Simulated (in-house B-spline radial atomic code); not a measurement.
# Hs¹⁴⁺: binding energies from hole states

How tightly is each shell of Hs¹⁴⁺ bound, and how much do the other electrons relax when one leaves?

Method: Dirac-Hartree-Fock, average of configuration, Fermi nucleus, basis-set limit. Code: in-house B-spline radial atomic code version 1.

### 1 The atom as given

| Quantity | Value |
| --- | --- |
| element | hassium (Z = 108) |
| charge | +14 |
| electrons | 94 |
| configuration | [Rn] 5f8 |
| Hamiltonian | Dirac-Coulomb |
| nucleus | Fermi, rms radius 5.967 fm |

Outer shells as boxes (Hund's rule):

[Rn] 5f8
```
[Rn] core
5f [↑↓][↑ ][↑ ][↑ ][↑ ][↑ ][↑ ]
```

The boxes only draw the lowest term's filling; these runs average over all states of the configuration.

Settings of the run:

```ini
Z = 108
electrons = 94.0
configuration = [Rn] 5f8
hamiltonian = dirac
method = hf
spin_polarised = False
nucleus = fermi
rms_radius = 5.966643181944908
mass_number = 269
atomic_mass = 269.133649
speed_of_light = 137.035999084
```

This reference run was done before. Its total energy is -42775.414250 hartree, and its levels are (the highest eight at most):

```tsv
orbital	occupation	energy (eV)	<r> (bohr)
5p3/2	4	-687.75	0.5735
5d3/2	4	-530.31	0.6080
5d5/2	6	-504.34	0.6308
6s1/2	2	-365.73	0.9501
6p1/2	2	-322.04	0.9932
5f5/2	3.42857	-322.00	0.7114
5f7/2	4.57143	-316.52	0.7237
6p3/2	4	-274.92	1.136
```

### 2 The 5f hole

Changes to the settings of step 1:

```diff
@@ -1,4 +1,4 @@
 Z = 108
-electrons = 94.0
-configuration = [Rn] 5f8
+electrons = 93.0
+configuration = 1s2 2s2 2p6 3s2 3p6 3d10 4s2 4p6 4d10 4f14 5s2 5p6 5d10 5f7 6s2 6p6
 hamiltonian = dirac
```

Main fields of the result record, rounded:

```text
{
  "status": "converged",
  "iterations": 9,
  "energy [hartree]": {"total": -42763.7847717, "kinetic": 58690.6113656, "nuclear": -115192.503507, "coulomb": 14351.8594136, "exact_exchange": -613.752043452},
  "breit [hartree]": {"gaunt": 76.86455, "retardation": -7.870794, "frequency_dependence": -2.169085},
  "qed [hartree]": {"self_energy": 71.55394, "uehling": -23.74117, "wichmann_kroll": 1.466587},
  "recoil [hartree]": 0.04417208,
  "total_with_corrections [hartree]": -42647.6365657,
  "orbitals [hartree, bohr; first row names the columns]": [
    ["name", "occ", "eps", "<r>"],
    ["1s1/2", 2.0, -6423.7717, 0.010518],
    ["2s1/2", 2.0, -1299.9035, 0.043181],
    ["2p1/2", 2.0, -1261.563, 0.033927],
    ["2p3/2", 4.0, -936.81388, 0.046571],
    ["3s1/2", 2.0, -357.1151, 0.11381],
    ["3p1/2", 2.0, -339.16405, 0.10572],
    ["3p3/2", 4.0, -260.70658, 0.12816],
    ["3d3/2", 4.0, -233.24577, 0.10962],
    ["3d5/2", 6.0, -219.31683, 0.11585],
    ["4s1/2", 2.0, -110.12413, 0.2444],
    ["4p1/2", 2.0, -101.51573, 0.24045],
    ["4p3/2", 4.0, -79.232168, 0.2809],
    ["4d3/2", 4.0, -65.878982, 0.27299],
    ["4d5/2", 6.0, -62.120772, 0.28414],
    ["4f5/2", 6.0, -44.59598, 0.26436],
    ["4f7/2", 8.0, -43.52043, 0.26958],
    ["5s1/2", 2.0, -36.561204, 0.48658],
    ["5p1/2", 2.0, -32.69698, 0.49613],
    ["5p3/2", 4.0, -26.393564, 0.5716],
    ["5d3/2", 4.0, -20.574913, 0.60492],
    ["5d5/2", 6.0, -19.610148, 0.62724],
    ["5f5/2", 3.0, -12.896278, 0.70239],
    ["5f7/2", 4.0, -12.689702, 0.71414],
    ["6s1/2", 2.0, -14.373738, 0.93951],
    ["6p1/2", 2.0, -12.740125, 0.98021],
    ["6p3/2", 4.0, -10.940514, 1.1169]
  ],
  "sum_r [bohr^k]": {"-1": 1067.205, "1": 34.78533, "2": 23.48773},
  "energy_minus_base [hartree]": 11.6294783,
  "energy_minus_base_with_corrections [hartree]": 11.6389636
}
```

It took 2 s on 1 thread, shared host.

energy_minus_base is the energy less that of the reference run.

### 3 The 6s hole

Changes to the settings of step 2:

```diff
@@ -2,3 +2,3 @@
 electrons = 93.0
-configuration = 1s2 2s2 2p6 3s2 3p6 3d10 4s2 4p6 4d10 4f14 5s2 5p6 5d10 5f7 6s2 6p6
+configuration = 1s2 2s2 2p6 3s2 3p6 3d10 4s2 4p6 4d10 4f14 5s2 5p6 5d10 5f8 6s1 6p6
 hamiltonian = dirac
```

Results of the run:

```text
{
  "status": "converged",
  "iterations": 9,
  "energy [hartree]": {"total": -42762.0053932, "kinetic": 58680.0641467, "nuclear": -115197.585573, "coulomb": 14368.9470268, "exact_exchange": -613.430993798},
  "breit [hartree]": {"gaunt": 76.83832, "retardation": -7.867595, "frequency_dependence": -2.169193},
  "qed [hartree]": {"self_energy": 71.52425, "uehling": -23.73087, "wichmann_kroll": 1.466005},
  "recoil [hartree]": 0.04417047,
  "total_with_corrections [hartree]": -42645.900296,
  "orbitals [hartree, bohr; first row names the columns]": [
    ["name", "occ", "eps", "<r>"],
    ["1s1/2", 2.0, -6423.6347, 0.010518],
    ["2s1/2", 2.0, -1299.702, 0.043181],
    ["2p1/2", 2.0, -1261.3811, 0.033926],
    ["2p3/2", 4.0, -936.6138, 0.04657],
    ["3s1/2", 2.0, -356.86898, 0.11381],
    ["3p1/2", 2.0, -338.92864, 0.10571],
    ["3p3/2", 4.0, -260.46854, 0.12816],
    ["3d3/2", 4.0, -233.01293, 0.10962],
    ["3d5/2", 6.0, -219.08227, 0.11585],
    ["4s1/2", 2.0, -109.88778, 0.24446],
    ["4p1/2", 2.0, -101.28962, 0.24048],
    ["4p3/2", 4.0, -79.011248, 0.28094],
    ["4d3/2", 4.0, -65.660924, 0.27305],
    ["4d5/2", 6.0, -61.903856, 0.2842],
    ["4f5/2", 6.0, -44.37992, 0.26444],
    ["4f7/2", 8.0, -43.304974, 0.26965],
    ["5s1/2", 2.0, -36.354894, 0.48781],
    ["5p1/2", 2.0, -32.518047, 0.49674],
    ["5p3/2", 4.0, -26.233642, 0.57213],
    ["5d3/2", 4.0, -20.445114, 0.60616],
    ["5d5/2", 6.0, -19.484554, 0.62858],
    ["5f5/2", 3.4286, -12.766286, 0.70596],
    ["5f7/2", 4.5714, -12.561517, 0.71789],
    ["6s1/2", 1.0, -14.326972, 0.94196],
    ["6p1/2", 2.0, -12.593176, 0.98535],
    ["6p3/2", 4.0, -10.830517, 1.1246]
  ],
  "sum_r [bohr^k]": {"-1": 1067.252, "1": 34.64887, "2": 23.26039},
  "energy_minus_base [hartree]": 13.4088568,
  "energy_minus_base_with_corrections [hartree]": 13.3752334
}
```

Run time: 2 s. Hardware: 1 thread, shared host.

### 4 The 6p1/2 hole

In configurations, a minus sign after the shell means j = l − 1/2 and a plus sign j = l + 1/2; the count of electrons follows.

Changes to the settings of step 3:

```diff
@@ -2,3 +2,3 @@
 electrons = 93.0
-configuration = 1s2 2s2 2p6 3s2 3p6 3d10 4s2 4p6 4d10 4f14 5s2 5p6 5d10 5f8 6s1 6p6
+configuration = 1s2 2s2 2p6 3s2 3p6 3d10 4s2 4p6 4d10 4f14 5s2 5p6 5d10 5f8 6s2 6p-1 6p+4
 hamiltonian = dirac
```

Results of the run:

```text
{
  "status": "converged",
  "iterations": 9,
  "energy [hartree]": {"total": -42763.6100285, "kinetic": 58682.4875027, "nuclear": -115204.371312, "coulomb": 14372.0138183, "exact_exchange": -613.740037848},
  "breit [hartree]": {"gaunt": 76.8288, "retardation": -7.867309, "frequency_dependence": -2.16995},
  "qed [hartree]": {"self_energy": 71.54524, "uehling": -23.73805, "wichmann_kroll": 1.466362},
  "recoil [hartree]": 0.04418753,
  "total_with_corrections [hartree]": -42647.500749,
  "orbitals [hartree, bohr; first row names the columns]": [
    ["name", "occ", "eps", "<r>"],
    ["1s1/2", 2.0, -6423.6205, 0.010518],
    ["2s1/2", 2.0, -1299.6781, 0.04318],
    ["2p1/2", 2.0, -1261.3424, 0.033926],
    ["2p3/2", 4.0, -936.58355, 0.04657],
    ["3s1/2", 2.0, -356.8417, 0.11381],
    ["3p1/2", 2.0, -338.88563, 0.10572],
    ["3p3/2", 4.0, -260.43478, 0.12816],
    ["3d3/2", 4.0, -232.97615, 0.10962],
    ["3d5/2", 6.0, -219.04726, 0.11585],
    ["4s1/2", 2.0, -109.86197, 0.24442],
    ["4p1/2", 2.0, -101.24292, 0.24051],
    ["4p3/2", 4.0, -78.977942, 0.28094],
    ["4d3/2", 4.0, -65.621835, 0.27304],
    ["4d5/2", 6.0, -61.868815, 0.28421],
    ["4f5/2", 6.0, -44.342034, 0.26444],
    ["4f7/2", 8.0, -43.268936, 0.26966],
    ["5s1/2", 2.0, -36.340344, 0.48718],
    ["5p1/2", 2.0, -32.464315, 0.49762],
    ["5p3/2", 4.0, -26.210504, 0.5726],
    ["5d3/2", 4.0, -20.404939, 0.60583],
    ["5d5/2", 6.0, -19.460444, 0.62912],
    ["5f5/2", 3.4286, -12.729134, 0.70592],
    ["5f7/2", 4.5714, -12.538801, 0.71878],
    ["6s1/2", 2.0, -14.198656, 0.94349],
    ["6p1/2", 1.0, -12.682833, 0.9836],
    ["6p3/2", 4.0, -10.858946, 1.1229]
  ],
  "sum_r [bohr^k]": {"-1": 1067.315, "1": 34.60797, "2": 23.16574},
  "energy_minus_base [hartree]": 11.8042216,
  "energy_minus_base_with_corrections [hartree]": 11.7747804
}
```

Run time: 2 s. Hardware: 1 thread, shared host.

### 5 The 6p3/2 hole

Settings of the run:

```ini
Z = 108
electrons = 93.0
configuration = 1s2 2s2 2p6 3s2 3p6 3d10 4s2 4p6 4d10 4f14 5s2 5p6 5d10 5f8 6s2 6p-2 6p+3
hamiltonian = dirac
method = hf
spin_polarised = False
nucleus = fermi
rms_radius = 5.966643181944908
mass_number = 269
atomic_mass = 269.133649
speed_of_light = 137.035999084
```

Results of the run:

```text
{
  "status": "converged",
  "iterations": 9,
  "energy [hartree]": {"total": -42765.3299869, "kinetic": 58690.2014521, "nuclear": -115221.57395, "coulomb": 14380.0391923, "exact_exchange": -613.996681531},
  "breit [hartree]": {"gaunt": 76.84475, "retardation": -7.867309, "frequency_dependence": -2.16634},
  "qed [hartree]": {"self_energy": 71.54791, "uehling": -23.7407, "wichmann_kroll": 1.466552},
  "recoil [hartree]": 0.0441611,
  "total_with_corrections [hartree]": -42649.2009545,
  "orbitals [hartree, bohr; first row names the columns]": [
    ["name", "occ", "eps", "<r>"],
    ["1s1/2", 2.0, -6423.4902, 0.010518],
    ["2s1/2", 2.0, -1299.5777, 0.04318],
    ["2p1/2", 2.0, -1261.2504, 0.033926],
    ["2p3/2", 4.0, -936.48196, 0.04657],
    ["3s1/2", 2.0, -356.74789, 0.11381],
    ["3p1/2", 2.0, -338.8022, 0.10571],
    ["3p3/2", 4.0, -260.33884, 0.12816],
    ["3d3/2", 4.0, -232.88556, 0.10962],
    ["3d5/2", 6.0, -218.95403, 0.11585],
    ["4s1/2", 2.0, -109.76997, 0.24443],
    ["4p1/2", 2.0, -101.16562, 0.24048],
    ["4p3/2", 4.0, -78.883553, 0.28098],
    ["4d3/2", 4.0, -65.536333, 0.27306],
    ["4d5/2", 6.0, -61.777973, 0.28422],
    ["4f5/2", 6.0, -44.254512, 0.26445],
    ["4f7/2", 8.0, -43.178906, 0.26967],
    ["5s1/2", 2.0, -36.251617, 0.48732],
    ["5p1/2", 2.0, -32.403855, 0.49695],
    ["5p3/2", 4.0, -26.118478, 0.5739],
    ["5d3/2", 4.0, -20.339502, 0.60704],
    ["5d5/2", 6.0, -19.378181, 0.62942],
    ["5f5/2", 3.4286, -12.668973, 0.70797],
    ["5f7/2", 4.5714, -12.461582, 0.71965],
    ["6s1/2", 2.0, -14.167392, 0.9431],
    ["6p1/2", 2.0, -12.589307, 0.98576],
    ["6p3/2", 3.0, -10.831701, 1.1236]
  ],
  "sum_r [bohr^k]": {"-1": 1067.474, "1": 34.49661, "2": 22.89487},
  "energy_minus_base [hartree]": 10.0842631,
  "energy_minus_base_with_corrections [hartree]": 10.0745749
}
```

It took 2 s on 1 thread, shared host.

### 6 Binding energies

| hole | ΔSCF (eV) | with Breit, QED, recoil (eV) | −ε of the parent (eV) | −ε less ΔSCF (eV) |
| --- | --- | --- | --- | --- |
| 5f | 316.45 | 316.71 | - | - |
| 6s | 364.87 | 363.96 | 365.73 | 0.86 |
| 6p1/2 | 321.21 | 320.41 | 322.04 | 0.83 |
| 6p3/2 | 274.41 | 274.14 | 274.92 | 0.51 |

What this shows: Koopmans' values overshoot, as they freeze the orbitals; relaxation lowers the cost by 0.9 eV for 6s and 0.51 eV for 6p3/2. A dash stands where an open shell is averaged over j, so that no single parent level belongs to the hole. Values are for the free ion, measured from the vacuum level.
